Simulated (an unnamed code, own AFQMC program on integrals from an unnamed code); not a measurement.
# GaB₂H (singlet): quantum Monte Carlo beside coupled cluster at scale of all distances = 2.360, cc-pVDZ, part 2 of 2

unnamed code, Gaussian basis, and an in-house AFQMC program on its integrals; all values are calculated; cc-pVDZ, frozen cores. Earlier steps stand in the parts before.

## 13. CCSDT(Q) on UHF

in.yaml reads:

```yaml
crystal:
  periodic: [false, false, false]
  atoms:
    - {symbol: B, position_ang: [0.000000, -1.791773, 3.442644]}
    - {symbol: B, position_ang: [0.000000, 1.791773, 3.442644]}
    - {symbol: Ga, position_ang: [0.000000, 0.000000, -1.000297]}
    - {symbol: H, position_ang: [0.000000, 0.000000, -4.656154]}
basis:
  gaussian: {orbitals: cc-pVDZ}
magnetization: {spin_polarized: true, initial_magnetization: 0}
correlation: {method: ccsdt_q, electrons: outside_noble_gas}
```

The run is started by

```bash
> dft run in.yaml --threads 1 --pin off --events-out ev --progress --plain --max-ram 1382MiB
```

Output, shortened:

```text
Functional definition: HF
  name "HF"
  cite "Fock, Z. Phys. 61, 126 (1930) doi:10.1007/BF01340294"
  parent pbe
[...]
1111 factors; integrals over basis functions are off by at most 2.0e-7 eV
[...]
mean field -53681.40097459 eV, -1972.7550992556 hartree, gradient 4.3e-7 eV, S^2 1.982207; 113 other end points of the search recorded, 0 dependent functions left out
determinant -53681.40097459 eV, -1972.7550992556 hartree, with singles and doubles -53685.87073300 eV, -1972.9193598476 hartree
determinant -53681.39942592 eV, -1972.7550423432 hartree, with singles and doubles -53685.86995052 eV, -1972.9193310921 hartree
determinant -53681.39646247 eV, -1972.7549334382 hartree, with singles and doubles -53685.86629501 eV, -1972.9191967543 hartree
determinant -53681.38087916 eV, -1972.7543607622 hartree, with singles and doubles -53685.84016916 eV, -1972.9182366472 hartree
[...]
determinant -53678.16279368 eV, -1972.6360983023 hartree, with singles and doubles -53684.48237593 eV, -1972.8683386662 hartree
determinant -53677.55187634 eV, -1972.6136475042 hartree, with singles and doubles -53685.19310264 eV, -1972.8944573913 hartree
16 core orbitals not correlated: weight in the atoms' cores, before any rotation towards them, 1.000 or more for the frozen orbitals, at most 0.000 for the correlated occupied ones
reference -53681.40097459 eV, -1972.7550992556 hartree; 5, 5 occupied and 39, 39 virtual orbitals, 1111 factors
second order -2.84356234 eV of doubles, -0.00000000 eV of singles
cycle   1  -3.79507720 eV  change   -9.5e-1 eV  update   1.1e-1
[...]
cycle   8  -4.72820092 eV  change   -9.0e-7 eV  update   9.2e-7
perturbative correction -0.03581435 eV, -0.0013161529 hartree
WARN: the results are in doubt because among natural orbitals the method converges to other amplitudes
Total energy: -53686.16498985 eV, -1972.9301735873 hartree
In doubt: among natural orbitals the method converges to other amplitudes
```

Wall time 4.7 min (1 thread of AMD EPYC 9R45 (Zen 5), shared host); peak memory 0.59 GiB.

From the report: ⟨S²⟩ of the determinant 1.982 (pure singlet: 0.00); correlation -4.7640 eV; T1 0.082; largest double amplitude 0.39. The determinant of CCSDT(Q) (⟨S²⟩ 1.98) is far from a pure spin state, so its energy mixes those of several spin states; high orders of coupled cluster remove much of that, low ones don't. Mind the lines of doubt at the end of the log.

## 14. Phaseless AFQMC, CISD trial on UHF

It reads the integrals that the CCSD(T) run on this determinant wrote.

The run is started by

```bash
> afqmc ham --method phaseless --trial cisd --walkers 60 --populations 1 --least-time 40 --time-step 0.005 --steps-per-block 50 --equilibration-blocks 40 --max-blocks 300 --target-error 0.00076 --factor-cut 1e-05 --start spin_pure --seed 9336 --release-times 0.24,0.51,0.99,1.62,2.4 --release-step 0.03 --release-every 4 --taylor-order 6
```

Output:

```text
orbitals 44  electrons 5 5  factors 275 of 634
reference energy -1972.75509774 Eh
CCSD correlation -0.16538971 Eh in 51 cycles, weight of the determinant in the CISD state 0.7794
energy of the start -1972.888114 Eh
 block  time / (1/Eh)  mean weight  energy / Eh
     1     0.250  1.0008  -1972.894022
     2     0.500  1.0004  -1972.898658
     3     0.750  1.0006  -1972.903489
     4     1.000  1.0007  -1972.908484
     5     1.250  1.0003  -1972.909468
     6     1.500  0.9996  -1972.914951
     7     1.750  1.0004  -1972.912229
     8     2.000  0.9992  -1972.913371
     9     2.250  1.0002  -1972.917308
    10     2.500  0.9999  -1972.916421
    11     2.750  0.9992  -1972.915608
    16     4.000  1.0020  -1972.926378
    21     5.250  0.9989  -1972.928496
    26     6.500  1.0001  -1972.924532
    31     7.750  0.9992  -1972.930874
    36     9.000  0.9981  -1972.924782
    41    10.250  1.0010  -1972.924905
    46    11.500  0.9981  -1972.925472
    51    12.750  1.0008  -1972.923509
    56    14.000  0.9980  -1972.922266
    61    15.250  1.0000  -1972.924824
    66    16.500  1.0029  -1972.923836
    71    17.750  0.9969  -1972.923548
    76    19.000  1.0011  -1972.929179
    81    20.250  1.0009  -1972.932365
    86    21.500  1.0012  -1972.918476
    91    22.750  0.9987  -1972.922506
    96    24.000  0.9948  -1972.927545
   101    25.250  1.0011  -1972.929083
   106    26.500  0.9995  -1972.921911
   111    27.750  1.0015  -1972.919893
   116    29.000  0.9964  -1972.924978
   121    30.250  1.0003  -1972.926001
   126    31.500  1.0044  -1972.920501
   131    32.750  1.0005  -1972.919737
   136    34.000  1.0012  -1972.921794
   141    35.250  1.0014  -1972.920695
   146    36.500  1.0007  -1972.929088
   151    37.750  0.9980  -1972.918242
   156    39.000  0.9959  -1972.921956
   161    40.250  1.0019  -1972.919393
   166    41.500  0.9980  -1972.916208
   171    42.750  0.9993  -1972.922398
   176    44.000  0.9987  -1972.913078
   181    45.250  1.0007  -1972.915533
   186    46.500  0.9998  -1972.923735
   191    47.750  0.9982  -1972.924681
   196    49.000  1.0012  -1972.927835
blocks merged  error / Eh  count
     1  0.000386  160
     2  0.000483  80
     4  0.000581  40
     8  0.000653  20
    16  0.000747  10
released: time / (1/Eh)  energy / Eh  error  mean overlap
  0.24  -1972.923180  0.000880  1.0092
  0.51  -1972.924776  0.000966  1.0021
  0.99  -1972.925097  0.001637  1.0242
  1.62  -1972.927314  0.001484  0.9870
  2.40  -1972.927688  0.001821  0.9444
energy -1972.923001 +/- 0.000653 Eh
```

Energy -53685.9698 ± 0.0178 eV. Caveats: constraint bias not in the error.

## 15. AFQMC on the ladder

On the RHF determinant, counted from CCSDT(Q) (a yardstick, not exact):

```
                                              level  energy (eV)  from CCSDT(Q) (kJ/mol)  statistical error (kJ/mol)
                                                 HF  -53677.5519                  +835.2                                   
                                                MP2  -53682.5894                  +349.2                                   
                                               CCSD  -53685.6038                   +58.3                                   
                                            CCSD(T)  -53686.2056                    +0.2                                   
                                           CCSDT(Q)  -53686.2081                     0.0                                   
Phaseless AFQMC, CISD trial, step 0.005, 60 walkers  -53685.5223                   +66.2                         5.0
```

On the UHF determinant, counted from CCSDT(Q) (a yardstick, not exact):

```
                                              level  energy (eV)  from CCSDT(Q) (kJ/mol)  statistical error (kJ/mol)
                                                 HF  -53681.4009                  +459.7                                     
                                                MP2  -53684.2445                  +185.3                                     
                                               CCSD  -53685.9014                   +25.4                                     
                                            CCSD(T)  -53685.9876                   +17.1                                     
                                           CCSDT(Q)  -53686.1650                     0.0                                     
Phaseless AFQMC, CISD trial, step 0.005, 60 walkers  -53685.9698                   +18.8                         1.7
```

The functionals' totals stand on their own zeros and serve differences with other points: PBE -53721.548 eV; r2SCAN -53730.253 eV; PBE0 -53722.673 eV; B3LYP -53733.684 eV; wB97M-V -53728.156 eV; B2PLYP -53718.970 eV.

## 16. Results

What follows sums up all 2 parts.

| quantity | value |
| --- | --- |
| CCSD(T) on RHF from CCSDT(Q) | +0.2 kJ/mol |
| Phaseless AFQMC, CISD trial on RHF from CCSDT(Q) | +66.2 ± 5.0 kJ/mol |
| CCSD(T) on UHF from CCSDT(Q) | +17.1 kJ/mol |
| Phaseless AFQMC, CISD trial on UHF from CCSDT(Q) | +18.8 ± 1.7 kJ/mol |

In words: On RHF the phaseless walk with the CISD trial lies +66.2 kJ/mol from CCSDT(Q), 13 times its error bar. On UHF the phaseless walk with the CISD trial lies +18.8 kJ/mol from CCSDT(Q), 11 times its error bar. Error bars are statistical and leave out the constraint, the time step and what remains of the start.
